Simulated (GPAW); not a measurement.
# HfTaN2 (R-3m) in GPAW: band structure with LDA

Aim: the band structure of HfTaN2 with LDA.

Program: GPAW 26.7.0. These are calculated values, not measurements. Logs are shortened: lines on timing, memory, paths and dates and some standing lists are left out, and cuts for length are marked. The log counts tension as positive stress, the text compression.

**1. Starting point**

Symmetry: R-3m, No. 166, trigonal system. The conventional cell has a = 3.173 Å, b = 3.173 Å, c = 15.403 Å, α = 90.00°, β = 90.00°, γ = 120.00°. Ta (site symmetry -3m) has 6 N at 2.24 Å as nearest neighbours. Around Hf (site symmetry -3m) lie 6 N at 2.23 Å. Around N (site symmetry 3m) lie 3 Hf at 2.23 Å and 3 Ta at 2.24 Å.

The cell comes from a database or a generator and needn't be the stable form of this composition.

**2. Band structure, LDA**

run.py reads:

```python
from ase import Atoms
from ase.dft.bandgap import bandgap
from ase.io import write
from ase.units import GPa
from gpaw import GPAW, PW

atoms = Atoms(['Ta', 'Hf', 'N', 'N'],
              cell=[[1.5863159867, 0.915859962, 5.1343890851],
                    [-1.5863159867, 0.915859962, 5.1343890851],
                    [0.0, -1.8317199239, 5.1343890851]],
              scaled_positions=[[0.5, 0.5, 0.5],
                                [0.0, 0.0, 0.0],
                                [0.749702, 0.749702, 0.749702],
                                [0.250298, 0.250298, 0.250298]],
              pbc=True)

calc = GPAW(mode=PW(800),
            xc='LDA',
            kpts={'size': (7, 7, 7), 'gamma': True},
            occupations={'name': 'fermi-dirac', 'width': 0.05},
            nbands=33,
            convergence={'density': 1e-05, 'energy': 1e-05},
            maxiter=150,
            txt='gpaw.txt')
atoms.calc = calc
energy = atoms.get_potential_energy()
forces = atoms.get_forces()
stress = atoms.get_stress()
calc.write('gs.gpw')
write('result.traj', atoms)
print(f'Energy: {energy:.6f} eV')
print('Forces (eV/A):')
print(forces.round(4))
print('Stress (GPa):', (stress / GPa).round(3))
print('Fermi level:', round(calc.get_fermi_level(), 4), 'eV')
print(f'Gap: {bandgap(calc)[0]:.4f} eV, direct: {bandgap(calc, direct=True)[0]:.4f} eV')

path = atoms.cell.bandpath('GLB1,BZGX,QFP1Z,LP', npoints=100, eps=1e-4)
bs_calc = calc.fixed_density(kpts=path, symmetry='off', nbands=47,
                             convergence={'bands': 'CBM+6.0', 'eigenstates': 1e-6}, txt='bands.txt')
bs = bs_calc.band_structure()
bs.write('bs.json')
print(f'Gap on the path: {bandgap(bs_calc)[0]:.4f} eV')
```

Potentials or basis: the program's PAW data sets (release 1.2.1) made for this functional, pw.

Command:

```bash
OMP_NUM_THREADS=1 python run.py
```

gpaw.txt:

```text
__  _  _
 | _ |_)|_||  |
 |__||  | ||/\| - 26.7.0

Input parameters:
  mode=PW(ecut=800.0),
  convergence={'density': 1e-05, 'energy': 1e-05},
  kpts=MonkhorstPack(size=(7, 7, 7), gamma=True),
  maxiter=150,
  nbands=33,
  occupations=Occupations(name='fermi-dirac', width=0.05),
  xc=XC(name='LDA')

Diagonalizing LCAO Hamiltonian
Converting LCAO to pw mode

       N

       Ta

       N

       Hf

Atoms  # Å, Bohr magnetons
|   | symbol |        x |        y |         z |    initial magnetic moments |
|---|--------|----------|----------|-----------|-----------------------------|
| 0 |     Ta | 0.000000 | 0.000000 |  7.701584 | ( 0.0000,  0.0000,  0.0000) |
| 1 |     Hf | 0.000000 | 0.000000 |  0.000000 | ( 0.0000,  0.0000,  0.0000) |
| 2 |      N | 0.000000 | 0.000000 | 11.547785 | ( 0.0000,  0.0000,  0.0000) |
| 3 |      N | 0.000000 | 0.000000 |  3.855382 | ( 0.0000,  0.0000,  0.0000) |

Unit cell  # Å
| periodic |         x |         y |        z |  lengths |    angles |
|----------|-----------|-----------|----------|----------|-----------|
|      yes |  1.586316 |  0.915860 | 5.134389 | 5.451344 | 33.835118 |
|      yes | -1.586316 |  0.915860 | 5.134389 | 5.451344 | 33.835118 |
|      yes |  0.000000 | -1.831720 | 5.134389 | 5.451344 | 33.835118 |

Number of symmetries: 12
Symmetry operations  # r_c * U_cc + t_c -> r_c
|    | kind |            matrix            |
|----|------|------------------------------|
|  0 |  E   |  1, 0, 0,  0, 1, 0,  0, 0, 1 |
|  1 |  σ   |  1, 0, 0,  0, 0, 1,  0, 1, 0 |
|  2 |  σ   |  0, 1, 0,  1, 0, 0,  0, 0, 1 |
|  3 |  C3  |  0, 1, 0,  0, 0, 1,  1, 0, 0 |
|  4 |  C3  |  0, 0, 1,  1, 0, 0,  0, 1, 0 |
|  5 |  σ   |  0, 0, 1,  0, 1, 0,  1, 0, 0 |
|  6 |  C2  |  0, 0,-1,  0,-1, 0, -1, 0, 0 |
|  7 |  S6  |  0, 0,-1, -1, 0, 0,  0,-1, 0 |
|  8 |  S6  |  0,-1, 0,  0, 0,-1, -1, 0, 0 |
|  9 |  C2  |  0,-1, 0, -1, 0, 0,  0, 0,-1 |
| 10 |  C2  | -1, 0, 0,  0, 0,-1,  0,-1, 0 |
| 11 |  i   | -1, 0, 0,  0,-1, 0,  0, 0,-1 |

BZ-sampling:
  Number of BZ points: 343
  Number of IBZ points: 44

  Monkhorst-Pack size: [7, 7, 7]
  Monkhorst-Pack shift: [0, 0, 0]

K-points  # in reciprocal-cell coordinates
|     |                                coordinates |     weight |
|-----|--------------------------------------------|------------|
|   0 | (  0.00000000,   0.00000000,   0.00000000) | 0.00291545 |
|   1 | (  0.14285714,   0.00000000,  -0.14285714) | 0.01749271 |
|   2 | (  0.14285714,   0.00000000,   0.00000000) | 0.01749271 |
|   3 | (  0.14285714,   0.14285714,  -0.14285714) | 0.01749271 |
|   4 | (  0.14285714,   0.14285714,   0.00000000) | 0.01749271 |
|   5 | (  0.14285714,   0.14285714,   0.14285714) | 0.00583090 |
|   6 | (  0.28571429,  -0.14285714,  -0.14285714) | 0.01749271 |
|   7 | (  0.28571429,   0.00000000,  -0.28571429) | 0.01749271 |
|   8 | (  0.28571429,   0.00000000,  -0.14285714) | 0.03498542 |
|   9 | (  0.28571429,   0.00000000,   0.00000000) | 0.01749271 |
| ... |                                            |            |
|  43 | (  0.42857143,   0.42857143,   0.42857143) | 0.00583090 |

Plane wave coefficients: 2324
Cutoff: 800.0 eV

Spin-components: 1 (collinear spins)
Bands:           33
Projectors:      22
Spin-degeneracy: 2
Datatype:        complex128

Parallelization:
  kpt:    1
  domain: 1
  band:   1

Density:
  Valence electrons: 35.0
  Components: 1
  Grid points: [36 36 36]
  Charge: 0.0  # |e|

Potential:
  Grid points: [36 36 36]

species:
  Ta:
    name:    Tantalum
    Z:       73.0
    valence: 13
    core:    60
    charge:  0.0  # [|e|]
    compensation charges:
      type: gauss
      rc: 0.42  # [Å]
      lmax: 2
    cutoffs:
      filter: 2.36  # [Å]
      core: 3.45  # [Å]
    projectors
    | kind |    occ | energy [eV] | rcut [Å] |
    |------|--------|-------------|----------|
    |   5s |  2.000 |     -72.979 |    1.365 |
    |   6s |  2.000 |      -5.599 |    1.365 |
    |   5p |  6.000 |     -39.590 |    1.349 |
    |   6p |  0.000 |      -1.483 |    1.349 |
    |   5d |  3.000 |      -3.794 |    1.307 |
    |    d |        |      23.417 |    1.307 |

    Using partial waves for Ta as LCAO basis

  Hf:
    name:    Hafnium
    Z:       72.0
    valence: 12
    core:    60
    charge:  0.0  # [|e|]
    compensation charges:
      type: gauss
      rc: 0.41  # [Å]
      lmax: 2
    cutoffs:
      filter: 2.36  # [Å]
      core: 4.02  # [Å]
    projectors
    | kind |    occ | energy [eV] | rcut [Å] |
    |------|--------|-------------|----------|
    |   5s |  2.000 |     -66.988 |    1.397 |
    |   6s |  2.000 |      -5.250 |    1.397 |
    |   5p |  6.000 |     -35.740 |    1.307 |
    |   6p |  0.000 |      -1.470 |    1.307 |
    |   5d |  2.000 |      -2.880 |    1.334 |
    |    d |        |      24.331 |    1.334 |

    Using partial waves for Hf as LCAO basis

  N:
    name:    Nitrogen
    Z:       7.0
    valence: 5
    core:    2
    charge:  0.0  # [|e|]
    compensation charges:
      type: gauss
      rc: 0.18  # [Å]
      lmax: 2
    cutoffs:
      filter: 1.11  # [Å]
      core: 0.96  # [Å]
    projectors
    | kind |    occ | energy [eV] | rcut [Å] |
    |------|--------|-------------|----------|
    |   2s |  2.000 |     -18.420 |    0.603 |
    |   2p |  3.000 |      -7.237 |    0.529 |
    |    s |        |       8.791 |    0.603 |
    |    p |        |      19.974 |    0.529 |
    |    d |        |       0.000 |    0.577 |

    Using partial waves for N as LCAO basis

Reference energy: -836505.396957  # eV

eigensolver:
  PPCG
  Converge bands: occupied
  niter=2

density mixing:
  MSR1-Mixer
  Pratt-step length: 0.05
  Maximum mixing coefficient: 0.75
  Old densities: 10
  SVD Regularization: 0.005
  Good broyden scale: 1.0
  Trust region scale: 1.0
  Backstep threshold: 4.0
  History deletion threshold: 6.0
  Fourier metric: weight=20.0, sigma=0.015

occupation numbers:
  Fermi-Dirac:
    width: 0.0500  # eV

poisson solver:
  ecut: 6400.0  # eV

xc functional:
  name: None

convergence criteria:
[... 6 lines left out ...]
|iter     | |      energy | eigst |  dens |
|---------|-|-------------|-------|-------|
|iter:   1| |  -47.364368 | +0.21 |       |
|iter:   2| |  -46.281139 | -2.06 | -0.93 |
|iter:   3| |  -43.897824 | -1.22 | -0.99 |
|iter:   4| |  -43.907011 | -2.43 | -1.62 |
|iter:   5| |  -43.882849 | -3.19 | -1.77 |
|iter:   6| |  -43.883708 | -3.44 | -1.98 |
|iter:   7| |  -43.883670 | -5.09 | -3.07 |
|iter:   8| |  -43.883678c| -6.97 | -3.75 |
|iter:   9| |  -43.883679c| -7.92c| -4.20 |
|iter:  10| |  -43.883679c| -8.67c| -5.22c|

Converged in 10 steps
Energy contributions relative to reference atoms: (reference = -836505.396957)

Energy contributions:
  Kinetic:          27.757051
  Coulomb:         -29.599684
  Zero:             -0.444888
  External:          0.000000
  Xc:              -41.590400
  Entropy:          -0.011513
  Spinorbit:         0.000000
  ----------------------------
  Free energy:     -43.889435
  Extrapolated:    -43.883679

dipole moment: (-0.000000, -0.000000, -55.907119)  # |e|*Ang

Fermi level: 14.049
Eigenvalues  # (at kpt = [0.000, 0.000, 0.000])
| band index |      eig [eV] | occ [0-2] |
|------------|---------------|-----------|
|          0 |       -54.931 |     2.000 |
|        ... |               |           |
|         11 |         7.304 |     2.000 |
|         12 |         7.304 |     2.000 |
|         13 |        10.785 |     2.000 |
|         14 |        10.785 |     2.000 |
|         15 |        10.836 |     2.000 |
|         16 |        12.779 |     2.000 |
[... 8 lines left out ...]
|         25 |        18.311 |     0.000 |
|         26 |        22.262 |     0.000 |
|        ... |               |           |
|         32 |        35.748 |     0.000 |

No gap
No difference between direct/indirect transitions

Forces  # eV/Ang
|        x |        y |        z |
|----------|----------|----------|
|  0.00000 | -0.00000 |  0.00000 |  # Ta   0
|  0.00000 |  0.00000 | -0.00000 |  # Hf   1
| -0.00000 |  0.00000 |  0.25548 |  # N    2
|  0.00000 | -0.00000 | -0.25548 |  # N    3

Stress tensor  # eV/Ang^3
|        x |         y |         z |
|----------|-----------|-----------|
| 0.096697 |  0.000000 |  0.000000 |
| 0.000000 |  0.096697 | -0.000000 |
| 0.000000 | -0.000000 |  0.093560 |

# Writing to gs.gpw (mode='')
```

It took 4.6 min on 1 thread of Arm Neoverse V2, shared host; peak memory 0.62 GiB.

What came out:

```
Free energy             : -43.8894 eV
Pressure                : -15.3 GPa
Largest force           : 0.255 eV/Å
Band gap along the path : none (metal or under the smearing width)
```

Forces on the atoms (eV/Å):
```
Ta   0.000  0.000  0.000
Hf   0.000  0.000  0.000
N    0.000  0.000  0.255
N    0.000  0.000 -0.255
```

Stress tensor (GPa, compression positive):
```
-15.49   0.00   0.00
  0.00 -15.49   0.00
  0.00   0.00 -14.99
```

Levels at the corners of the path, in eV from the Fermi level:
```csv
point,band 16,band 17,band 18,band 19,band 20,band 21
Γ,-3.21,-1.27,-1.27,-1.11,0.97,0.97
L,-5.49,-1.57,-0.77,2.59,2.63,3.87
B1,-5.81,-0.38,-0.29,1.61,2.74,3.65
B,-5.81,-0.38,-0.29,1.61,2.74,3.65
Z,-5.38,-0.42,-0.10,-0.10,0.41,1.15
Γ,-3.21,-1.27,-1.27,-1.11,0.97,0.97
X,-5.75,-0.51,0.65,0.82,2.87,3.20
Q,-5.75,-0.51,0.65,0.82,2.87,3.20
F,-4.01,-3.96,2.36,2.38,2.93,2.99
P1,-4.18,-3.59,2.03,2.35,2.36,3.11
Z,-5.38,-0.42,-0.10,-0.10,0.41,1.15
L,-5.49,-1.57,-0.77,2.59,2.63,3.87
P,-4.18,-3.59,2.03,2.35,2.36,3.11
```

Caveat: spin-orbit coupling is left out, which moves the levels of the heavy elements; the program warned that so skewed a cell can give wrong results.
